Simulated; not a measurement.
# GeNH₂ (doublet): PBE, r2SCAN, PBE0, B3LYP, wB97M-V over vertical spin and charge gaps and displaced geometries, cc-pVDZ, part 2 of 3

Gaussian basis; cc-pVDZ, all electrons in the functionals. Earlier steps stand in the parts before.

## (17) PBE0, charge 1, triplet

Contents of in.yaml:

```yaml
crystal:
  periodic: [false, false, false]
  atoms:
    - {symbol: Ge, position_ang: [0.000000, -0.050581, 0.287692]}
    - {symbol: N, position_ang: [0.000000, 0.199167, -1.406789]}
    - {symbol: H, position_ang: [0.000000, 1.385599, 0.948607]}
    - {symbol: H, position_ang: [0.000000, -0.508046, -2.132666]}
basis:
  gaussian: {orbitals: cc-pVDZ}
total_charge: 1
magnetization: {spin_polarized: true, initial_magnetization: 2}
hamiltonian: {xc: {name: PBE0}}
output: {orbitals: {seedname: orbitals}}
```

Run with:

```
$ dft run in.yaml --threads 1 --pin off --events-out ev --progress --plain --max-ram 2393MiB
```

Output, shortened:

```text
Functional definition: PBE0
  name "PBE0"
  cite "Adamo & Barone, J. Chem. Phys. 110, 6158 (1999) doi:10.1063/1.478522"
  cite "Perdew, Burke & Ernzerhof, Phys. Rev. Lett. 77, 3865 (1996) doi:10.1103/PhysRevLett.77.3865"
  parent pbe
[...]
551 factors; integrals over basis functions are off by at most 1.2e-3 eV
[...]
mean field -58019.21137984 eV, -2132.1666913753 hartree, gradient 7.6e-6 eV, S^2 2.009756; 3 other end points of the search recorded, 0 dependent functions left out
reference -58019.21140067 eV, -2132.1666921405 hartree; 21, 19 occupied and 30, 32 virtual orbitals, 551 factors
Total energy: -58019.21140067 eV, -2132.1666921405 hartree
```

It took 2.3 s on 1 thread of Intel Xeon 6975P-C, shared host.

From the report: ⟨S²⟩ of the determinant 2.010 (pure triplet: 2.00).

From charge 0, doublet: +221.8 kcal/mol.

## (18) PBE0, displaced geometry v1

Contents of in.yaml:

```yaml
crystal:
  periodic: [false, false, false]
  atoms:
    - {symbol: Ge, position_ang: [0.000228, -0.048298, 0.290337]}
    - {symbol: N, position_ang: [-0.000605, 0.185307, -1.415297]}
    - {symbol: H, position_ang: [0.047359, 1.431049, 0.897486]}
    - {symbol: H, position_ang: [-0.055418, -0.525410, -2.153984]}
basis:
  gaussian: {orbitals: cc-pVDZ}
magnetization: {spin_polarized: true, initial_magnetization: 1}
hamiltonian: {xc: {name: PBE0}}
output: {orbitals: {seedname: orbitals}}
```

The command is unchanged.

Output, shortened:

```text
Functional definition: PBE0
  name "PBE0"
  cite "Adamo & Barone, J. Chem. Phys. 110, 6158 (1999) doi:10.1063/1.478522"
  cite "Perdew, Burke & Ernzerhof, Phys. Rev. Lett. 77, 3865 (1996) doi:10.1103/PhysRevLett.77.3865"
  parent pbe
[...]
551 factors; integrals over basis functions are off by at most 1.2e-3 eV
[...]
mean field -58028.83105848 eV, -2132.5202080448 hartree, gradient 2.6e-5 eV, S^2 0.763178; 2 other end points of the search recorded, 0 dependent functions left out
reference -58028.83107849 eV, -2132.5202087801 hartree; 21, 20 occupied and 30, 31 virtual orbitals, 551 factors
Total energy: -58028.83107849 eV, -2132.5202087801 hartree
```

Run time: 1.2 s. Hardware: 1 thread of Intel Xeon 6975P-C, shared host.

From the report: ⟨S²⟩ of the determinant 0.763 (pure doublet: 0.75).

From charge 0, doublet: 0.0 kcal/mol.

Orbitals, density, ELF and potential are computed afterwards from the orbital file.

Frontier orbitals at PBE0/cc-pVDZ (alpha spin), with the share of their density that lies nearest to each atom:

```
orbital  energy (eV)                     lies on
   HOMO        -6.56  Ge1 50 %; N2 25 %; H3 22 %
   LUMO        -1.64  Ge1 64 %; N2 21 %; H3 12 %
```

ELF in a plane through or near 4 of the atoms.

Values, 10 rows by 14 columns:
```
0.00 0.00 0.00 0.00 0.00 0.00 0.00 0.00 0.00 0.00 0.00 0.00 0.00 0.00
0.00 0.00 0.00 0.00 0.00 0.00 0.01 0.00 0.00 0.01 0.01 0.00 0.00 0.00
0.00 0.00 0.00 0.00 0.02 0.25 0.31 0.03 0.01 0.38 0.53 0.12 0.00 0.00
0.00 0.00 0.00 0.06 0.18 0.73 0.84 0.30 0.10 0.97 1.00 0.93 0.15 0.00
0.00 0.00 0.13 0.85 0.92 0.43 0.25 0.45 0.31 1.00 1.00 0.99 0.51 0.00
0.00 0.00 0.23 0.94 0.99 0.76 0.75 0.23 0.40 0.74 0.98 0.92 0.23 0.00
0.00 0.00 0.01 0.56 0.58 0.24 0.42 0.53 0.66 0.34 0.49 0.10 0.01 0.00
0.00 0.00 0.00 0.01 0.01 0.12 0.52 0.39 0.32 0.68 0.52 0.04 0.00 0.00
0.00 0.00 0.00 0.00 0.00 0.17 0.67 0.94 0.97 0.92 0.52 0.02 0.00 0.00
0.00 0.00 0.00 0.00 0.00 0.02 0.20 0.57 0.64 0.36 0.07 0.00 0.00 0.00
```
The map spans 8.9 Å across and 6.6 Å up, centred on the molecule. Atoms in the plane (x, y in Å): Ge1 (0.6, -0.7), N2 (-0.8, 0.3), H3 (1.9, 0.4), H4 (-1.7, 0.0).

log10 of the density (e/Å³) in the same plane.

Ten even steps from '0' (-4.0) to '9' (1.9):
```
0000000000000000000000000000
0000000000000000000000000000
0000000001111111111111000000
0000000012222222222221100000
0000001223333332223322211000
0000012334555443334443321100
0000123345666544445544332100
0000124456677655555555432100
0001234566787765566665432200
0001235667788766666665432200
0001235667777778876665432100
0001234566666689986655432100
0000123445555689986554322100
0000112334455678876544321100
0000012233445566665543221000
0000001122334455554433211000
0000000112333444444332210000
0000000011233344443322110000
0000000001122233332221000000
0000000000111222222111000000
```
The map spans 8.9 Å across and 6.6 Å up, centred on the molecule. Atoms in the plane (x, y in Å): Ge1 (0.6, -0.7), N2 (-0.8, 0.3), H3 (1.9, 0.4), H4 (-1.7, 0.0).

On the surface of density 0.002 e/bohr³ the electrostatic potential runs from -1.18 V near N2 to 1.48 V near H4.

The spin density lies nearest to N2 46 %; Ge1 35 %; H3 15 %.

## (19) PBE0, displaced geometry v2

Contents of in.yaml:

```yaml
crystal:
  periodic: [false, false, false]
  atoms:
    - {symbol: Ge, position_ang: [0.027108, -0.050729, 0.285576]}
    - {symbol: N, position_ang: [-0.137766, 0.207393, -1.397312]}
    - {symbol: H, position_ang: [-0.061146, 1.361401, 0.949904]}
    - {symbol: H, position_ang: [0.021963, -0.587513, -2.113155]}
basis:
  gaussian: {orbitals: cc-pVDZ}
magnetization: {spin_polarized: true, initial_magnetization: 1}
hamiltonian: {xc: {name: PBE0}}
output: {orbitals: {seedname: orbitals}}
```

The command is unchanged.

Output, shortened:

```text
Functional definition: PBE0
  name "PBE0"
  cite "Adamo & Barone, J. Chem. Phys. 110, 6158 (1999) doi:10.1063/1.478522"
  cite "Perdew, Burke & Ernzerhof, Phys. Rev. Lett. 77, 3865 (1996) doi:10.1103/PhysRevLett.77.3865"
  parent pbe
[...]
553 factors; integrals over basis functions are off by at most 1.1e-3 eV
[...]
mean field -58028.74942268 eV, -2132.5172079844 hartree, gradient 6.2e-5 eV, S^2 0.761267; 2 other end points of the search recorded, 0 dependent functions left out
reference -58028.74944299 eV, -2132.5172087306 hartree; 21, 20 occupied and 30, 31 virtual orbitals, 553 factors
Total energy: -58028.74944299 eV, -2132.5172087306 hartree
```

It took 1.3 s on 1 thread of Intel Xeon 6975P-C, shared host.

From the report: ⟨S²⟩ of the determinant 0.761 (pure doublet: 0.75).

From charge 0, doublet: +1.9 kcal/mol.

Orbitals, density, ELF and potential are computed afterwards from the orbital file.

Frontier orbitals at PBE0/cc-pVDZ (alpha spin), with the share of their density that lies nearest to each atom:

```
orbital  energy (eV)                     lies on
 HOMO-1        -7.80   N2 72 %; Ge1 19 %; H4 7 %
   HOMO        -6.56  Ge1 51 %; N2 26 %; H3 20 %
   LUMO        -1.63  Ge1 62 %; N2 22 %; H3 13 %
```

ELF in a plane through or near 4 of the atoms.

Ten even steps from '0' (0.00) to '9' (1.00):
```
0000000000000000000000000000
0000000000000000000000000000
0000000000000000000000000000
0000000000111000000000000000
0000000001343200002443000000
0000000013777620017999620000
0000000024788731039999951000
0000002346888841169999973000
0000158898442842269999994000
0000279999623721139999984000
0000279999757624417999972000
0000179999656357644898631000
0000027774223256743553100000
0000001221124423324541000000
0000000000135543346641000000
0000000000136888888742000000
0000000000146899999741000000
0000000000136799997520000000
0000000000002356653100000000
0000000000000022210000000000
```
The map spans 8.9 Å across and 6.5 Å up, centred on the molecule. Atoms in the plane (x, y in Å): Ge1 (0.6, -0.6), N2 (-0.8, 0.4), H3 (1.9, 0.3), H4 (-1.7, 0.0).

On the surface of density 0.002 e/bohr³ the electrostatic potential runs from -1.27 V near N2 to 1.47 V near H4.

The spin density lies nearest to N2 43 %; Ge1 39 %; H3 14 %.

## (20) B3LYP, charge 0, doublet

Contents of in.yaml:

```yaml
crystal:
  periodic: [false, false, false]
  atoms:
    - {symbol: Ge, position_ang: [0.000000, -0.050581, 0.287692]}
    - {symbol: N, position_ang: [0.000000, 0.199167, -1.406789]}
    - {symbol: H, position_ang: [0.000000, 1.385599, 0.948607]}
    - {symbol: H, position_ang: [0.000000, -0.508046, -2.132666]}
basis:
  gaussian: {orbitals: cc-pVDZ}
magnetization: {spin_polarized: true, initial_magnetization: 1}
hamiltonian: {xc: {name: B3LYP}}
```

Same command.

Output, shortened:

```text
Functional definition: B3LYP
  name "B3LYP"
  cite "Stephens, Devlin, Chabalowski & Frisch, J. Phys. Chem. 98, 11623 (1994) doi:10.1021/j100096a001"
  cite "Becke, Phys. Rev. A 38, 3098 (1988) doi:10.1103/PhysRevA.38.3098"
  cite "Lee, Yang & Parr, Phys. Rev. B 37, 785 (1988) doi:10.1103/PhysRevB.37.785"
  cite "Vosko, Wilk & Nusair, Can. J. Phys. 58, 1200 (1980) doi:10.1139/p80-159"
[...]
551 factors; integrals over basis functions are off by at most 1.2e-3 eV
[...]
mean field -58039.10546162 eV, -2132.8977853957 hartree, gradient 1.6e-5 eV, S^2 0.759900; 0 other end points of the search recorded, 0 dependent functions left out
reference -58039.10564681 eV, -2132.8977922015 hartree; 21, 20 occupied and 30, 31 virtual orbitals, 551 factors
Total energy: -58039.10564681 eV, -2132.8977922015 hartree
```

Run time: 1.1 s. Hardware: 1 thread of Intel Xeon 6975P-C, shared host.

From the report: ⟨S²⟩ of the determinant 0.760 (pure doublet: 0.75).

## (21) B3LYP, charge 0, quartet

Changes to in.yaml since step 20:

```diff
@@ -9,3 +9,3 @@
   gaussian: {orbitals: cc-pVDZ}
-magnetization: {spin_polarized: true, initial_magnetization: 1}
+magnetization: {spin_polarized: true, initial_magnetization: 3}
 hamiltonian: {xc: {name: B3LYP}}
```

Same command.

Output, shortened:

```text
Functional definition: B3LYP
  name "B3LYP"
  cite "Stephens, Devlin, Chabalowski & Frisch, J. Phys. Chem. 98, 11623 (1994) doi:10.1021/j100096a001"
  cite "Becke, Phys. Rev. A 38, 3098 (1988) doi:10.1103/PhysRevA.38.3098"
  cite "Lee, Yang & Parr, Phys. Rev. B 37, 785 (1988) doi:10.1103/PhysRevB.37.785"
  cite "Vosko, Wilk & Nusair, Can. J. Phys. 58, 1200 (1980) doi:10.1139/p80-159"
[...]
551 factors; integrals over basis functions are off by at most 1.2e-3 eV
[...]
mean field -58036.04968343 eV, -2132.7854876187 hartree, gradient 2.7e-5 eV, S^2 3.757153; 1 other end points of the search recorded, 0 dependent functions left out
reference -58036.04987788 eV, -2132.7854947645 hartree; 22, 19 occupied and 29, 32 virtual orbitals, 551 factors
Total energy: -58036.04987788 eV, -2132.7854947645 hartree
```

It took 1.1 s on 1 thread of Intel Xeon 6975P-C, shared host.

From the report: ⟨S²⟩ of the determinant 3.757 (pure quartet: 3.75).

From charge 0, doublet: +70.5 kcal/mol.

## (22) B3LYP, charge 1, singlet

Changes to in.yaml since step 21:

```diff
@@ -9,3 +9,4 @@
   gaussian: {orbitals: cc-pVDZ}
-magnetization: {spin_polarized: true, initial_magnetization: 3}
+total_charge: 1
+magnetization: {spin_polarized: true, initial_magnetization: 0}
 hamiltonian: {xc: {name: B3LYP}}
```

Same command.

Output, shortened:

```text
Functional definition: B3LYP
  name "B3LYP"
  cite "Stephens, Devlin, Chabalowski & Frisch, J. Phys. Chem. 98, 11623 (1994) doi:10.1021/j100096a001"
  cite "Becke, Phys. Rev. A 38, 3098 (1988) doi:10.1103/PhysRevA.38.3098"
  cite "Lee, Yang & Parr, Phys. Rev. B 37, 785 (1988) doi:10.1103/PhysRevB.37.785"
  cite "Vosko, Wilk & Nusair, Can. J. Phys. 58, 1200 (1980) doi:10.1139/p80-159"
[...]
551 factors; integrals over basis functions are off by at most 1.2e-3 eV
[...]
mean field -58030.12684107 eV, -2132.5678271765 hartree, gradient 6.7e-6 eV, S^2 0.139143; 4 other end points of the search recorded, 0 dependent functions left out
reference -58030.12702089 eV, -2132.5678337848 hartree; 20, 20 occupied and 31, 31 virtual orbitals, 551 factors
Total energy: -58030.12702089 eV, -2132.5678337848 hartree
```

Wall time 2.7 s (1 thread of Intel Xeon 6975P-C, shared host).

From the report: ⟨S²⟩ of the determinant 0.139 (pure singlet: 0.00).

From charge 0, doublet: +207.1 kcal/mol.

## (23) B3LYP, charge 1, triplet

Changes to in.yaml since step 22:

```diff
@@ -10,3 +10,3 @@
 total_charge: 1
-magnetization: {spin_polarized: true, initial_magnetization: 0}
+magnetization: {spin_polarized: true, initial_magnetization: 2}
 hamiltonian: {xc: {name: B3LYP}}
```

Same command.

Output, shortened:

```text
Functional definition: B3LYP
  name "B3LYP"
  cite "Stephens, Devlin, Chabalowski & Frisch, J. Phys. Chem. 98, 11623 (1994) doi:10.1021/j100096a001"
  cite "Becke, Phys. Rev. A 38, 3098 (1988) doi:10.1103/PhysRevA.38.3098"
  cite "Lee, Yang & Parr, Phys. Rev. B 37, 785 (1988) doi:10.1103/PhysRevB.37.785"
  cite "Vosko, Wilk & Nusair, Can. J. Phys. 58, 1200 (1980) doi:10.1139/p80-159"
[...]
551 factors; integrals over basis functions are off by at most 1.2e-3 eV
[...]
mean field -58029.37807427 eV, -2132.5403105041 hartree, gradient 2.2e-5 eV, S^2 2.008843; 3 other end points of the search recorded, 0 dependent functions left out
reference -58029.37825410 eV, -2132.5403171130 hartree; 21, 19 occupied and 30, 32 virtual orbitals, 551 factors
Total energy: -58029.37825410 eV, -2132.5403171130 hartree
```

Wall time 2.2 s (1 thread of Intel Xeon 6975P-C, shared host).

From the report: ⟨S²⟩ of the determinant 2.009 (pure triplet: 2.00).

From charge 0, doublet: +224.3 kcal/mol.

## (24) B3LYP, displaced geometry v1

Contents of in.yaml:

```yaml
crystal:
  periodic: [false, false, false]
  atoms:
    - {symbol: Ge, position_ang: [0.000228, -0.048298, 0.290337]}
    - {symbol: N, position_ang: [-0.000605, 0.185307, -1.415297]}
    - {symbol: H, position_ang: [0.047359, 1.431049, 0.897486]}
    - {symbol: H, position_ang: [-0.055418, -0.525410, -2.153984]}
basis:
  gaussian: {orbitals: cc-pVDZ}
magnetization: {spin_polarized: true, initial_magnetization: 1}
hamiltonian: {xc: {name: B3LYP}}
```

Same command.

Output, shortened:

```text
Functional definition: B3LYP
  name "B3LYP"
  cite "Stephens, Devlin, Chabalowski & Frisch, J. Phys. Chem. 98, 11623 (1994) doi:10.1021/j100096a001"
  cite "Becke, Phys. Rev. A 38, 3098 (1988) doi:10.1103/PhysRevA.38.3098"
  cite "Lee, Yang & Parr, Phys. Rev. B 37, 785 (1988) doi:10.1103/PhysRevB.37.785"
  cite "Vosko, Wilk & Nusair, Can. J. Phys. 58, 1200 (1980) doi:10.1139/p80-159"
[...]
551 factors; integrals over basis functions are off by at most 1.2e-3 eV
[...]
mean field -58039.11476712 eV, -2132.8981273667 hartree, gradient 1.2e-5 eV, S^2 0.760816; 0 other end points of the search recorded, 0 dependent functions left out
reference -58039.11495274 eV, -2132.8981341880 hartree; 21, 20 occupied and 30, 31 virtual orbitals, 551 factors
Total energy: -58039.11495274 eV, -2132.8981341880 hartree
```

It took 1.1 s on 1 thread of Intel Xeon 6975P-C, shared host.

From the report: ⟨S²⟩ of the determinant 0.761 (pure doublet: 0.75).

From charge 0, doublet: -0.2 kcal/mol.

## (25) B3LYP, displaced geometry v2

Contents of in.yaml:

```yaml
crystal:
  periodic: [false, false, false]
  atoms:
    - {symbol: Ge, position_ang: [0.027108, -0.050729, 0.285576]}
    - {symbol: N, position_ang: [-0.137766, 0.207393, -1.397312]}
    - {symbol: H, position_ang: [-0.061146, 1.361401, 0.949904]}
    - {symbol: H, position_ang: [0.021963, -0.587513, -2.113155]}
basis:
  gaussian: {orbitals: cc-pVDZ}
magnetization: {spin_polarized: true, initial_magnetization: 1}
hamiltonian: {xc: {name: B3LYP}}
```

Launched as before.

Output, shortened:

```text
Functional definition: B3LYP
  name "B3LYP"
  cite "Stephens, Devlin, Chabalowski & Frisch, J. Phys. Chem. 98, 11623 (1994) doi:10.1021/j100096a001"
  cite "Becke, Phys. Rev. A 38, 3098 (1988) doi:10.1103/PhysRevA.38.3098"
  cite "Lee, Yang & Parr, Phys. Rev. B 37, 785 (1988) doi:10.1103/PhysRevB.37.785"
  cite "Vosko, Wilk & Nusair, Can. J. Phys. 58, 1200 (1980) doi:10.1139/p80-159"
[...]
553 factors; integrals over basis functions are off by at most 1.1e-3 eV
[...]
mean field -58039.02500059 eV, -2132.8948285077 hartree, gradient 3.4e-5 eV, S^2 0.759388; 2 other end points of the search recorded, 0 dependent functions left out
reference -58039.02518612 eV, -2132.8948353256 hartree; 21, 20 occupied and 30, 31 virtual orbitals, 553 factors
Total energy: -58039.02518612 eV, -2132.8948353256 hartree
```

Wall time 1.2 s (1 thread of Intel Xeon 6975P-C, shared host).

From the report: ⟨S²⟩ of the determinant 0.759 (pure doublet: 0.75).

From charge 0, doublet: +1.9 kcal/mol.

## (26) wB97M-V, charge 0, doublet

Contents of in.yaml:

```yaml
crystal:
  periodic: [false, false, false]
  atoms:
    - {symbol: Ge, position_ang: [0.000000, -0.050581, 0.287692]}
    - {symbol: N, position_ang: [0.000000, 0.199167, -1.406789]}
    - {symbol: H, position_ang: [0.000000, 1.385599, 0.948607]}
    - {symbol: H, position_ang: [0.000000, -0.508046, -2.132666]}
basis:
  gaussian: {orbitals: cc-pVDZ}
magnetization: {spin_polarized: true, initial_magnetization: 1}
hamiltonian: {xc: {name: wB97M-V}}
output: {orbitals: {seedname: orbitals}}
```

Launched as before.

Output, shortened:

```text
Functional definition: wB97M-V
  name "wB97M-V"
  cite "Mardirossian & Head-Gordon, J. Chem. Phys. 144, 214110 (2016) doi:10.1063/1.4952647"
  cite "Becke, J. Chem. Phys. 107, 8554 (1997) doi:10.1063/1.475007"
  cite "Vydrov & Van Voorhis, J. Chem. Phys. 133, 244103 (2010) doi:10.1063/1.3521275"
  # Of w^i u^j: cxij and so on, Table III.
[...]
  gx(w, u) = 1 - cx + cx01*u + cx10*w
[...]
551 factors; integrals over basis functions are off by at most 1.2e-3 eV
152 factors; integrals over basis functions are off by at most 4.4e-6 eV
[...]
mean field -58033.88291263 eV, -2132.7058602604 hartree, gradient 3.4e-5 eV, S^2 0.763584; 1 other end points of the search recorded, 0 dependent functions left out
reference -58033.88294405 eV, -2132.7058614151 hartree; 21, 20 occupied and 30, 31 virtual orbitals, 551 factors
Total energy: -58033.88294405 eV, -2132.7058614151 hartree
```

Wall time 4.2 s (1 thread of Intel Xeon 6975P-C, shared host).

From the report: ⟨S²⟩ of the determinant 0.764 (pure doublet: 0.75).

## (27) wB97M-V, charge 0, quartet

Changes to in.yaml since step 26:

```diff
@@ -9,3 +9,3 @@
   gaussian: {orbitals: cc-pVDZ}
-magnetization: {spin_polarized: true, initial_magnetization: 1}
+magnetization: {spin_polarized: true, initial_magnetization: 3}
 hamiltonian: {xc: {name: wB97M-V}}
```

Same command.

Output, shortened:

```text
Functional definition: wB97M-V
  name "wB97M-V"
  cite "Mardirossian & Head-Gordon, J. Chem. Phys. 144, 214110 (2016) doi:10.1063/1.4952647"
  cite "Becke, J. Chem. Phys. 107, 8554 (1997) doi:10.1063/1.475007"
  cite "Vydrov & Van Voorhis, J. Chem. Phys. 133, 244103 (2010) doi:10.1063/1.3521275"
  # Of w^i u^j: cxij and so on, Table III.
[...]
  gx(w, u) = 1 - cx + cx01*u + cx10*w
[...]
551 factors; integrals over basis functions are off by at most 1.2e-3 eV
152 factors; integrals over basis functions are off by at most 4.4e-6 eV
[...]
mean field -58030.93294717 eV, -2132.5974510293 hartree, gradient 5.4e-5 eV, S^2 3.757913; 1 other end points of the search recorded, 0 dependent functions left out
reference -58030.93297708 eV, -2132.5974521284 hartree; 22, 19 occupied and 29, 32 virtual orbitals, 551 factors
Total energy: -58030.93297708 eV, -2132.5974521284 hartree
```

It took 3.8 s on 1 thread of Intel Xeon 6975P-C, shared host.

From the report: ⟨S²⟩ of the determinant 3.758 (pure quartet: 3.75).

From charge 0, doublet: +68.0 kcal/mol.

## (28) wB97M-V, charge 1, singlet

Changes to in.yaml since step 27:

```diff
@@ -9,4 +9,5 @@
   gaussian: {orbitals: cc-pVDZ}
-magnetization: {spin_polarized: true, initial_magnetization: 3}
+total_charge: 1
+magnetization: {spin_polarized: true, initial_magnetization: 0}
 hamiltonian: {xc: {name: wB97M-V}}
-output: {orbitals: {seedname: orbitals}}
+output: {forces: true, orbitals: {seedname: orbitals}}
```

Launched as before.

Output:

```text
Functional definition: wB97M-V
  name "wB97M-V"
  cite "Mardirossian & Head-Gordon, J. Chem. Phys. 144, 214110 (2016) doi:10.1063/1.4952647"
  cite "Becke, J. Chem. Phys. 107, 8554 (1997) doi:10.1063/1.475007"
  cite "Vydrov & Van Voorhis, J. Chem. Phys. 133, 244103 (2010) doi:10.1063/1.3521275"
  # Of w^i u^j: cxij and so on, Table III.
  parameter omega = 0.3/bohr
  parameter cx = 0.15
  parameter cx01 = 1.007
  parameter cx10 = 0.259
  parameter css00 = 0.443
  parameter css04 = -1.437
  parameter css10 = -4.535
  parameter css20 = -3.390
  parameter css43 = 4.278
  parameter cos00 = 1.000
  parameter cos10 = 1.358
  parameter cos20 = 2.924
  parameter cos21 = -8.812
  parameter cos60 = -1.390
  parameter cos61 = 9.142
  parameter b = 6.0
  parameter c = 0.01
  gx(w, u) = 1 - cx + cx01*u + cx10*w
  gss(w, u) = css00 + css04*u^4 + css10*w + css20*w^2 + css43*w^4*u^3
  gos(w, u) = cos00 + cos10*w + (cos20 + cos21*u)*w^2 + (cos60 + cos61*u)*w^6
  exchange = spin_sum(e_x_unif_sr(omega)*gx(b97_w, b97_u_x)) + cx*exact_x_sr(omega) + exact_x_lr(omega)
  correlation = spin_sum(e_c_pw_mod_same_spin*gss(b97_w, b97_u_same))
      + integral(e_c_pw_mod_opposite_spin*gos(b97_w_opposite, b97_u_opposite)) + vv10(b, c)
551 factors; integrals over basis functions are off by at most 1.2e-3 eV
152 factors; integrals over basis functions are off by at most 4.4e-6 eV
mean field evaluation 1: about -58003.0037 eV, gradient 6.5e1 eV
mean field evaluation 2: about -57934.8398 eV, gradient 1.0e2 eV
mean field evaluation 4: about -58024.8024 eV, gradient 2.8e0 eV
mean field evaluation 8: about -58024.9013 eV, gradient 5.5e-1 eV
mean field evaluation 16: about -58024.9302 eV, gradient 1.2e-3 eV
mean field evaluation 32: about -58024.9710 eV, gradient 1.5e-5 eV
mean field -58024.97104298 eV, -2132.3783550916 hartree, gradient 1.5e-5 eV, S^2 0.287068; 4 other end points of the search recorded, 0 dependent functions left out
the calculation of the forces begins
reference -58024.97107433 eV, -2132.3783562435 hartree; 20, 20 occupied and 31, 31 virtual orbitals, 551 factors
Total energy: -58024.97107433 eV, -2132.3783562435 hartree
Atom 0 at     0.000000    -0.050581     0.287692 Å, force    -0.000000     1.867948    -1.058162 eV/Å
Atom 1 at     0.000000     0.199167    -1.406789 Å, force    -0.000000    -1.237614     1.776570 eV/Å
Atom 2 at     0.000000     1.385599     0.948607 Å, force     0.000000    -0.637332     0.468205 eV/Å
Atom 3 at     0.000000    -0.508046    -2.132666 Å, force    -0.000000     0.006998    -1.186613 eV/Å
Dipole moment:     0.000000    -0.159031     0.180234 e Å
```

Wall time 10 s (1 thread of Intel Xeon 6975P-C, shared host).

From the report: ⟨S²⟩ of the determinant 0.287 (pure singlet: 0.00).

From charge 0, doublet: +205.5 kcal/mol.

(Continued in part 3 of 3.)
